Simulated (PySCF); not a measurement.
# CH₆Ge: fields and orbitals

For CH₆Ge, the scripts below analyse its density (charges, bond critical points, surface potential), see where an electron leaves and enters and measure its response to a uniform field.

Method: levels as typed in each script, gas phase, geometry from GFN2-xTB; program: PySCF 2.14.0.

## Step 1: The starting structure

SMILES `C[GeH3]`, 8 atoms, charge 0, spin multiplicity 1.

Bond lengths: C1–Ge2 1.959 Å, C1–H3 1.087 Å, C1–H4 1.087 Å, C1–H5 1.087 Å, Ge2–H6 1.494 Å, Ge2–H7 1.494 Å, Ge2–H8 1.494 Å. Angles: Ge2–C1–H3 110.8°, Ge2–C1–H4 110.8°, Ge2–C1–H5 110.8°, H3–C1–H4 108.1°, H3–C1–H5 108.2°, H4–C1–H5 108.1°, C1–Ge2–H6 111.4°, C1–Ge2–H7 111.4°, C1–Ge2–H8 111.5°, H6–Ge2–H7 107.5°, H6–Ge2–H8 107.2°, H7–Ge2–H8 107.6°.

Geometry (Å):

| atom | x (Å) | y (Å) | z (Å) |
| --- | --- | --- | --- |
| C1 | -1.5689 | 0.0002 | 0.0000 |
| Ge2 | 0.3897 | -0.0001 | -0.0001 |
| H3 | -1.9547 | -0.5836 | 0.8320 |
| H4 | -1.9546 | -0.4284 | -0.9220 |
| H5 | -1.9543 | 1.0130 | 0.0894 |
| H6 | 0.9345 | 0.5884 | 1.2607 |
| H7 | 0.9341 | -1.3865 | -0.1207 |
| H8 | 0.9378 | 0.8007 | -1.1355 |

## Step 2: Density, bond paths and surface potential (PBE/def2-tzvp)

Input file input.py:

```python
import numpy as np
from pyscf import gto, scf, dft
from pyscf.scf import atom_ks, atom_hf
from scipy.linalg import block_diag

def solve(mol, dm0=None, hcore=None):
    mf = (dft.UKS if mol.spin else dft.RKS)(mol, xc='pbe')
    mf.grids.level = 3
    mf = mf.density_fit(auxbasis='def2-universal-jkfit')
    mf.conv_tol, mf.max_cycle = 1e-8, 80
    if hcore is not None:
        mf.get_hcore = lambda *args: hcore
    mf.kernel(dm0)
    if not mf.converged:
        mf = mf.newton().run(mf.mo_coeff, mf.mo_occ, max_cycle=30)
    assert mf.converged, 'SCF not converged'
    return mf

mol = gto.M(atom='''
C     -1.56891     0.00021     0.00001
Ge     0.38971    -0.00015    -0.00012
H     -1.95468    -0.58361     0.83197
H     -1.95459    -0.42837    -0.92203
H     -1.95432     1.01302     0.08941
H      0.93445     0.58841     1.26066
H      0.93409    -1.38646    -0.12071
H      0.93780     0.80068    -1.13547
''', basis='def2-tzvp', charge=0, spin=0, verbose=4)
mf = solve(mol)
mf.analyze()
# spherically averaged free atoms, for the promolecule
atm = atom_ks.get_atm_nrks(mol, xc='pbe')
pro = block_diag(*[(atm[a[0]][2] * atm[a[0]][3]) @ atm[a[0]][2].T for a in mol._atom])
np.savez('result.npz', e=mf.e_tot, c=mf.mo_coeff, occ=mf.mo_occ, eps=mf.mo_energy, pro=pro, dip=mf.dip_moment(verbose=0), s2=mf.spin_square()[0])
```

Run with:

```console
$ OMP_NUM_THREADS=1 python input.py
```

## Step 4: Removing and adding an electron (PBE/def2-tzvp)

Input file input.py:

```python
import numpy as np
from pyscf import gto, scf, dft
from pyscf.scf import atom_ks, atom_hf
from scipy.linalg import block_diag

def solve(mol, dm0=None, hcore=None):
    mf = (dft.UKS if mol.spin else dft.RKS)(mol, xc='pbe')
    mf.grids.level = 3
    mf = mf.density_fit(auxbasis='def2-universal-jkfit')
    mf.conv_tol, mf.max_cycle = 1e-8, 80
    if hcore is not None:
        mf.get_hcore = lambda *args: hcore
    mf.kernel(dm0)
    if not mf.converged:
        mf = mf.newton().run(mf.mo_coeff, mf.mo_occ, max_cycle=30)
    assert mf.converged, 'SCF not converged'
    return mf

mol = gto.M(atom='''
C     -1.56891     0.00021     0.00001
Ge     0.38971    -0.00015    -0.00012
H     -1.95468    -0.58361     0.83197
H     -1.95459    -0.42837    -0.92203
H     -1.95432     1.01302     0.08941
H      0.93445     0.58841     1.26066
H      0.93409    -1.38646    -0.12071
H      0.93780     0.80068    -1.13547
''', basis='def2-tzvp', charge=0, spin=0, verbose=4)
mf = solve(mol)
out = dict(e0=mf.e_tot, dm0=mf.make_rdm1(), c=mf.mo_coeff, occ=mf.mo_occ, eps=mf.mo_energy)
for name, dq, spin in [('cation', 1, 1)]:
    ion = mol.copy().set(charge=mol.charge + dq, spin=spin).build()
    mi = solve(ion)
    if spin and dq > 0 and mol.nao < 130:
        c, _, stable, _ = mi.stability(return_status=True)
        if not stable:
            mi = solve(ion, mi.make_rdm1(c, mi.mo_occ))
    print(name, 'vertical energy change / eV', (mi.e_tot - mf.e_tot) * 27.211386)
    out.update({'e_' + name: mi.e_tot, 'dm_' + name: mi.make_rdm1(), 's2_' + name: mi.spin_square()[0], 'eps_' + name: mi.mo_energy, 'occ_' + name: mi.mo_occ})
# spherically averaged free atoms, for the promolecule
atm = atom_ks.get_atm_nrks(mol, xc='pbe')
pro = block_diag(*[(atm[a[0]][2] * atm[a[0]][3]) @ atm[a[0]][2].T for a in mol._atom])
np.savez('result.npz', pro=pro, **out)
```

## Step 6: Response to an electric field (PBE/def2-tzvp)

Input file input.py:

```python
import numpy as np
from pyscf import gto, scf, dft
from pyscf.scf import atom_ks, atom_hf
from scipy.linalg import block_diag

def solve(mol, dm0=None, hcore=None):
    mf = (dft.UKS if mol.spin else dft.RKS)(mol, xc='pbe')
    mf.grids.level = 3
    mf = mf.density_fit(auxbasis='def2-universal-jkfit')
    mf.conv_tol, mf.max_cycle = 1e-8, 80
    if hcore is not None:
        mf.get_hcore = lambda *args: hcore
    mf.kernel(dm0)
    if not mf.converged:
        mf = mf.newton().run(mf.mo_coeff, mf.mo_occ, max_cycle=30)
    assert mf.converged, 'SCF not converged'
    return mf

mol = gto.M(atom='''
C     -1.56891     0.00021     0.00001
Ge     0.38971    -0.00015    -0.00012
H     -1.95468    -0.58361     0.83197
H     -1.95459    -0.42837    -0.92203
H     -1.95432     1.01302     0.08941
H      0.93445     0.58841     1.26066
H      0.93409    -1.38646    -0.12071
H      0.93780     0.80068    -1.13547
''', basis='def2-tzvp', charge=0, spin=0, verbose=4)
field = np.array([0.004, 0.0, 0.0])  # atomic units
mol.set_common_orig(mol.atom_charges() @ mol.atom_coords() / mol.atom_charges().sum())
mf = solve(mol)
out = dict(dm0=mf.make_rdm1(), d0=mf.dip_moment(unit='AU'), e0=mf.e_tot)
for name, sign in (('p', 1), ('m', -1)):
    h = mf.get_hcore() + sign * np.einsum('x,xij->ij', field, mol.intor('int1e_r'))
    mi = solve(mol, mf.make_rdm1(), h)
    out.update({'dm' + name: mi.make_rdm1(), 'd' + name: mi.dip_moment(unit='AU'), 'e' + name: mi.e_tot})
# spherically averaged free atoms, for the promolecule
atm = atom_ks.get_atm_nrks(mol, xc='pbe')
pro = block_diag(*[(atm[a[0]][2] * atm[a[0]][3]) @ atm[a[0]][2].T for a in mol._atom])
np.savez('result.npz', pro=pro, **out)
```

(Steps that only read results are left out.)

**Question.** What will these runs give? Wanted: dipole moment; HOMO, LUMO; vertical ionisation energy; polarisability along the field.

**Answer**, as computed:

| quantity | value |
| --- | --- |
| dipole moment (PBE/def2-tzvp) | 0.72 D |
| HOMO, LUMO (PBE/def2-tzvp) | -7.72, 0.16 eV |
| vertical ionisation energy (PBE/def2-tzvp) | 11.11 eV |
| polarisability along the field (PBE/def2-tzvp) | 51.4 bohr³ |

At PBE/def2-tzvp: The highest Hirshfeld charge is on Ge2 (+0.28 e), the lowest on C1 (−0.18 e). Against the measured dipole moment of CH6Ge, 0.643 D (NIST CCCBDB Release 22 (SRD 101), experimental dipoles), the calculated 0.72 D is off by +0.08 D. The geometry is from GFN2-xTB, and vibration is left out. The ionisation energy from two SCF runs, 11.11 eV, lies 3.4 eV above −ε(HOMO) = 7.72 eV of the same level, PBE/def2-tzvp, since self-interaction lifts this functional's HOMO. The geometry was not optimised at these levels.

**Sources of the measured values.**

From NIST CCCBDB Release 22 (SRD 101), experimental dipoles, for the gas of CH6Ge: dipole moment 0.643 D.

Run times: 3 timed runs behind this (inputs of 8 atoms) took 11 to 98 s of wall time each, on one thread of Arm Neoverse V2. The hosts were shared, so the times are rough.
